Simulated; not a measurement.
# SiC2N4: field gradients as cell or settings change, part 3 of 4

Aim: follow the field gradients at the nuclei of SiC2N4 through further changes. The cell is a COD entry. Its positions were relaxed in an earlier run. Planned: ions relaxed at fixed cell; functional r2SCAN at the relaxed positions; a check of lower_state_search with xc; a check of method with width with accuracy.

DFT, PBE, plane-wave PAW, default files, scalar-relativistic, as far as a step names no other. The steps go on from the part before.

## (4) Settings changed: scf.lower_state_search = standard, hamiltonian.xc = revpbe

Contents of input.yaml:

```yaml
crystal:
  lattice:
    - [6.1885, 0.0, 0.0]
    - [0.0, 6.1885, 0.0]
    - [0.0, 0.0, 6.1885]
  atoms:
    - { symbol: Si, position: [0.0, 0.0, 0.0] }
    - { symbol: Si, position: [0.5, 0.5, 0.5] }
    - { symbol: C, position: [0.75, 0.75, 0.75] }
    - { symbol: C, position: [0.75, 0.25, 0.25] }
    - { symbol: C, position: [0.25, 0.25, 0.75] }
    - { symbol: C, position: [0.25, 0.75, 0.25] }
    - { symbol: "N", position: [0.8567194649, 0.8567194649, 0.8567194649] }
    - { symbol: "N", position: [0.6432805351, 0.3567194649, 0.3567194649] }
    - { symbol: "N", position: [0.1432805351, 0.1432805351, 0.8567194649] }
    - { symbol: "N", position: [0.3567194649, 0.6432805351, 0.3567194649] }
    - { symbol: "N", position: [0.8567194649, 0.1432805351, 0.1432805351] }
    - { symbol: "N", position: [0.6432805351, 0.6432805351, 0.6432805351] }
    - { symbol: "N", position: [0.1432805351, 0.8567194649, 0.1432805351] }
    - { symbol: "N", position: [0.3567194649, 0.3567194649, 0.6432805351] }
kpoints:
  mp_grid: { grid: [5, 5, 5] }
scf:
  occupations: { method: fermi_dirac, width: 0.02 }
  lower_state_search: standard
hamiltonian:
  xc: revpbe
  pseudopotentials: { kind: paw }
output:
  forces: true
  stress: true
  populations: true
  efg:
    quadrupole_moments_barn: { "N": 0.02044 }
    contact_densities: true
  write_density: true
  write_potential: true
  elf: true
  volumetric_format: npy
```

Command:

```sh
$ dft run input.yaml --threads 4 --pin off --max-ram 8192MiB --backend cpu --events-out ev --progress --plain --runs-dir out
```

What it wrote:

```text
Warning: RAYON_NUM_THREADS=4 ignored (pool sized by the plan → 4); use --threads N
Engine: dft, aarch64-unknown-linux-gnu
Pseudopotentials: kind: paw
Pseudopotential: Si, paw, valence charge 4, recommended cutoff 420 eV (normal), Si.paw
Pseudopotential: C, paw, valence charge 4, recommended cutoff 420 eV (normal), C.paw
Pseudopotential: N, paw, valence charge 5, recommended cutoff 420 eV (normal), N.paw
Functional definition: revPBE
  parameter kappa = 1.245
  parameter beta = 0.06672455060314922
  exchange = pbe_x(kappa = kappa, mu = beta*pi^2/3)
  correlation = pbe_c(beta = beta)
Crystal: 14 atoms, lattice volume = 237.004 Å³
Basis set: ecut = 420 eV, 4625 PW (Γ), exchange–correlation on 90×90×90 points (8 copies of the dense FFT grid, shifted against one another)
Bands: 46, of which v1, the nominal top of the filled ones, is band 32 counted from 1 (31 counted from 0)
Symmetry: 48 space group operations
Space group: Pn-3m (ITA 224), of the structure as read, at distance tolerance 6.2e-5 Å
k-points: 10 of 125
Non-local potential: Si, projectors of the file, l = 0: 2, l = 1: 2, l = 2: 2
Non-local potential: C, projectors of the file, l = 0: 2, l = 1: 2, l = 2: 1
Non-local potential: N, projectors of the file, l = 0: 2, l = 1: 2, l = 2: 1
PAW form: soft (Blöchl's): semilocal exchange-correlation on the pseudo side does not see the compensation charge
PAW frozen core: Si, regenerated for the run's functional, and the local potential with it (the file was generated under x = pbe(κ = 0.804, μ = 0.2195149727645171), c = pbe(β = 0.06672455060314922))
PAW frozen core: C, regenerated for the run's functional, and the local potential with it (the file was generated under x = pbe(κ = 0.804, μ = 0.2195149727645171), c = pbe(β = 0.06672455060314922))
PAW frozen core: N, regenerated for the run's functional, and the local potential with it (the file was generated under x = pbe(κ = 0.804, μ = 0.2195149727645171), c = pbe(β = 0.06672455060314922))
PAW one-centre angular grid: Si, 110 points (default); XC on 64 Gauss nodes
PAW one-centre angular grid: C, 110 points (default); XC on 64 Gauss nodes
PAW one-centre angular grid: N, 110 points (default); XC on 64 Gauss nodes
Initial density: superposition of atomic densities (neutral atoms: chi_scale 0, normalization atom), corrected by the library's trained network
Initial wavefunctions: pseudopotential atomic-orbital guess
Functional: x = revpbe(κ = 1.245, μ = 0.2195149727645171), c = pbe(β = 0.06672455060314922)
SCF iter   1: F=—  HF=-5361.013284 eV  |F-HF|=—  |Δ(HF+E_count)|=         —  Δρ=4.95e-3  dr2=5.03e-2  ethr=1.77e-3  ⟨swp⟩=8.2  Hψ=2537  notcnv=0  defer=13
preconditioner: auto → Resta (q_TF=auto, 2.193 Å⁻¹)  ε∞=2.6  [insulator: Δε(μ)=4.448 eV  Ē_g=15.423 eV  σ=0.020 eV  W_gap=1.00  n_scr=32 (ndim 8)  ℏωp=19.3 eV  f_vac=0.359  D(μ)=0.00/eV (n_scr^D=0)  ε∞_Penn≈2.6]
SCF iter   2: F=—  HF=-5361.016015 eV  |F-HF|=—  |Δ(HF+E_count)|=   2.73e-3  Δρ=2.18e-3  dr2=7.29e-3  ethr=7.86e-5  ⟨swp⟩=3.3  Hψ=900  notcnv=0  defer=76
SCF iter   3: F=—  HF=-5361.022303 eV  |F-HF|=—  |Δ(HF+E_count)|=   6.29e-3  Δρ=6.19e-4  dr2=7.76e-4  ethr=1.14e-5  ⟨swp⟩=2.1  Hψ=696  notcnv=0  defer=76
SCF iter   4: F=—  HF=-5361.023210 eV  |F-HF|=—  |Δ(HF+E_count)|=   9.07e-4  Δρ=1.52e-4  dr2=4.68e-5  ethr=1.21e-6  ⟨swp⟩=2.0  Hψ=718  notcnv=0  defer=76
SCF iter   5: F=—  HF=-5361.023182 eV  |F-HF|=—  |Δ(HF+E_count)|=   2.81e-5  Δρ=4.14e-5  dr2=4.15e-6  ethr=7.32e-8  ⟨swp⟩=2.1  Hψ=724  notcnv=0  defer=76
SCF iter   6: F=—  HF=-5361.023186 eV  |F-HF|=—  |Δ(HF+E_count)|=   4.59e-6  Δρ=7.39e-6  dr2=1.66e-7  ethr=6.48e-9  ⟨swp⟩=2.0  Hψ=629  notcnv=0  defer=76
SCF iter   7: F=-5361.023187 eV  HF=-5361.023187 eV  |F-HF|=6.58e-9  |Δ(HF+E_count)|=   4.65e-8  Δρ=2.26e-6  dr2=1.87e-8  ethr=1.56e-10  ⟨swp⟩=18.6  Hψ=4049  notcnv=0
SCF 1 converged in 7 iterations: F = -5361.023187 eV  dr2 = 1.87e-8
SCF converged after 7 iterations
Free energy (F): -5361.023187 eV
Harris-Foulkes:  -5361.023187 eV  (|F-HF|=6.58e-9)
Internal energy: -5361.023187 eV  (E = F + TS)
E sigma→0 (E₀):  -5361.023187 eV
Fermi energy:    3.005843 eV
--- Per-component energies (eV) ---
  E_band       = -494.576658
  E_kinetic    = 1578.321201
  E_local      = -4952.827260  (includes V_loc(G=0)·N_el)
  E_nonlocal   = 552.568551
  E_hartree    = 1741.820174
  E_xc         = -795.395145
  E_vxc        = -954.032903  (∫ρ·V_xc dr)
  E_paw        = -2474.815156  (= ΣΔE_a)
  E_vpaw       = -202.248041  (= ΣTr[D̂ρ^β])
  E_aug_tail   = 0.000940  (compensation charges beyond the density's cutoff)
  E_ewald      = -1010.501091
  E_core_change = -0.195400  (= ΣΔE_core)
  E_smearing   = -0.000000  (= −TS)
  E_closure    = -0.000000  (closes the sum)
  Σ components = -5361.023187   (vs F -5361.023187, Δ=0.00e0)
--- Forces (eV/Å), atoms counted from 1 ---
  atom   1  Si     0.00000000     0.00000000     0.00000000
  atom   2  Si     0.00000000     0.00000000     0.00000000
  atom   3  C      0.00000000     0.00000000     0.00000000
  atom   4  C      0.00000000    -0.00000000    -0.00000000
  atom   5  C      0.00000000     0.00000000     0.00000000
  atom   6  C      0.00000000    -0.00000000    -0.00000000
  atom   7  N      0.02921312     0.02921312     0.02921312
  atom   8  N     -0.02921312     0.02921312     0.02921312
  atom   9  N     -0.02921312    -0.02921312     0.02921312
  atom  10  N      0.02921312    -0.02921312     0.02921312
  atom  11  N      0.02921312    -0.02921312    -0.02921312
  atom  12  N     -0.02921312    -0.02921312    -0.02921312
  atom  13  N     -0.02921312     0.02921312    -0.02921312
  atom  14  N      0.02921312     0.02921312    -0.02921312
  max |Σ_I F_I| component: 3.12e-17 eV/Å
--- Stress (GPa, compression-positive) ---
       39.430461       0.000000       0.000000
        0.000000      39.430461       0.000000
       -0.000000       0.000000      39.430461
  P = ⅓ Tr σ = 39.4305 GPa (394.305 kbar)
--- PAW observables at the nuclei: V_zz in 10²¹ V/m², potentials from the cell's mean, atoms counted from 1 ---
  atom   1  Si V_zz =    -0.000000   η = 0.0000   by run symmetry: forbidden
            electrostatic potential = -1353.955240 V   contact ρ = 12812.503866 e/Å³
  atom   2  Si V_zz =    -0.000000   η = 0.0000   by run symmetry: forbidden
            electrostatic potential = -1353.955240 V   contact ρ = 12812.503866 e/Å³
  atom   3  C  V_zz =    -3.373637   η = 0.0000   by run symmetry: allowed
            electrostatic potential = -407.424307 V   contact ρ = 871.577377 e/Å³
  atom   4  C  V_zz =    -3.373637   η = 0.0000   by run symmetry: allowed
            electrostatic potential = -407.424307 V   contact ρ = 871.577377 e/Å³
  atom   5  C  V_zz =    -3.373637   η = 0.0000   by run symmetry: allowed
            electrostatic potential = -407.424307 V   contact ρ = 871.577377 e/Å³
  atom   6  C  V_zz =    -3.373637   η = 0.0000   by run symmetry: allowed
            electrostatic potential = -407.424307 V   contact ρ = 871.577377 e/Å³
  atom   7  N  V_zz =    +2.287649   η = 0.0000   by run symmetry: allowed   C_q = +1.1306 MHz
            electrostatic potential = -508.457359 V   contact ρ = 1414.944720 e/Å³
  atom   8  N  V_zz =    +2.287649   η = 0.0000   by run symmetry: allowed   C_q = +1.1306 MHz
            electrostatic potential = -508.457359 V   contact ρ = 1414.944720 e/Å³
  atom   9  N  V_zz =    +2.287649   η = 0.0000   by run symmetry: allowed   C_q = +1.1306 MHz
            electrostatic potential = -508.457359 V   contact ρ = 1414.944720 e/Å³
  atom  10  N  V_zz =    +2.287649   η = 0.0000   by run symmetry: allowed   C_q = +1.1306 MHz
            electrostatic potential = -508.457359 V   contact ρ = 1414.944720 e/Å³
  atom  11  N  V_zz =    +2.287649   η = 0.0000   by run symmetry: allowed   C_q = +1.1306 MHz
            electrostatic potential = -508.457359 V   contact ρ = 1414.944720 e/Å³
  atom  12  N  V_zz =    +2.287649   η = 0.0000   by run symmetry: allowed   C_q = +1.1306 MHz
            electrostatic potential = -508.457359 V   contact ρ = 1414.944720 e/Å³
  atom  13  N  V_zz =    +2.287649   η = 0.0000   by run symmetry: allowed   C_q = +1.1306 MHz
            electrostatic potential = -508.457359 V   contact ρ = 1414.944720 e/Å³
  atom  14  N  V_zz =    +2.287649   η = 0.0000   by run symmetry: allowed   C_q = +1.1306 MHz
            electrostatic potential = -508.457359 V   contact ρ = 1414.944720 e/Å³
--- Band table (eV; the first three rows and the last of 10) ---
  k-point 0: bands = ["-18.6217", "-18.0138", "-18.0138", "-18.0138", "-17.2173", "-16.1665", "-16.1665", "-16.1665", "-11.7057", "-10.4943", "-7.9328", "-7.9328", "-7.9328", "-7.2203", "-7.2203", "-7.2203", "-5.0549", "-5.0549", "-4.5012", "-4.5012", "-4.5012", "-4.1579", "-4.1579", "-4.1579", "-1.4484", "-1.4484", "-1.4484", "-1.3695", "-1.3695", "0.7544", "0.7544", "0.7544", "5.2126", "5.6978", "5.6978", "5.6978", "6.5769", "6.5769", "8.8882", "8.8882", "8.8882", "9.3499", "9.3499", "9.3499", "9.4553", "9.4553"]
  k-point 1: bands = ["-18.5841", "-18.1172", "-18.0136", "-18.0136", "-17.0782", "-16.2547", "-16.1665", "-16.1665", "-11.5980", "-10.6289", "-7.9516", "-7.9516", "-7.8372", "-7.2701", "-7.1913", "-7.1913", "-5.0113", "-4.9911", "-4.5641", "-4.5034", "-4.5034", "-4.2798", "-4.2048", "-4.2048", "-1.4286", "-1.3625", "-1.2907", "-1.2907", "-1.1583", "0.5314", "0.5709", "0.5709", "5.3985", "5.7761", "5.9281", "5.9281", "6.4438", "6.8575", "8.0590", "8.8036", "8.8036", "9.0736", "9.2529", "9.2529", "9.5332", "9.8833"]
  k-point 2: bands = ["-18.4747", "-18.3071", "-18.0134", "-18.0134", "-16.7894", "-16.4865", "-16.1667", "-16.1667", "-11.3150", "-10.9507", "-7.9794", "-7.9794", "-7.6246", "-7.4135", "-7.1465", "-7.1465", "-4.8884", "-4.8097", "-4.7180", "-4.5457", "-4.5073", "-4.5073", "-4.2765", "-4.2765", "-1.3869", "-1.3606", "-0.9651", "-0.9651", "-0.6389", "-0.0089", "0.2073", "0.2073", "5.8021", "6.1409", "6.1438", "6.3899", "6.3899", "6.9896", "7.5535", "8.3337", "8.3337", "8.3846", "9.4294", "9.4294", "9.7677", "10.1519"]
  k-point 9: bands = ["-18.5695", "-18.0999", "-18.0218", "-18.0218", "-17.1196", "-16.2300", "-16.1661", "-16.1661", "-11.6236", "-10.5953", "-7.9387", "-7.9387", "-7.8761", "-7.2574", "-7.2360", "-7.2360", "-4.8058", "-4.8058", "-4.7199", "-4.7043", "-4.7043", "-4.1700", "-4.1700", "-4.0930", "-1.3714", "-1.3714", "-1.3244", "-1.1659", "-1.1659", "0.4996", "0.4996", "0.7243", "5.5337", "5.7480", "5.7480", "6.7001", "6.7001", "7.2502", "7.7769", "7.7769", "8.4904", "8.6931", "8.6931", "9.0120", "9.0120", "9.3833"]
--- Löwdin populations: 14 sites ---
  site symbol       q [e]
     0     Si      2.3084
     1     Si      2.3084
     2      C      3.5229
     3      C      3.5229
     4      C      3.5229
     5      C      3.5229
     6      N      5.5296
     7      N      5.5296
     8      N      5.5296
     9      N      5.5296
    10      N      5.5296
    11      N      5.5296
    12      N      5.5296
    13      N      5.5296
  spilling = 0.016473 (of n_electrons = 64.000000)
```

Run time: 3.7 s. Hardware: 4 threads of Arm Neoverse V1, shared host; peak memory 0.66 GiB.

State: gap on the mesh 4.46 eV, largest force 0.051 eV/Å, pressure 39.4 GPa.

What changed since step 2 (V_zz in 10²¹ V/m²):

| site | atoms | V_zz, PBE relaxed | V_zz, new settings | η, PBE relaxed | η, new settings |
| --- | --- | --- | --- | --- | --- |
| Si | 1, 2 | 0.00 | 0.00 | – | – |
| C | 3, 4, 5, … | -3.39 | -3.37 | 0.00 | 0.00 |
| N | 7, 8, 9, … | 2.20 | 2.29 | 0.00 | 0.00 |

The sizes of the gradients above 0.15 moved by 4 % at N (2.20 to 2.29).

(Part 3 of 4 ends here.)
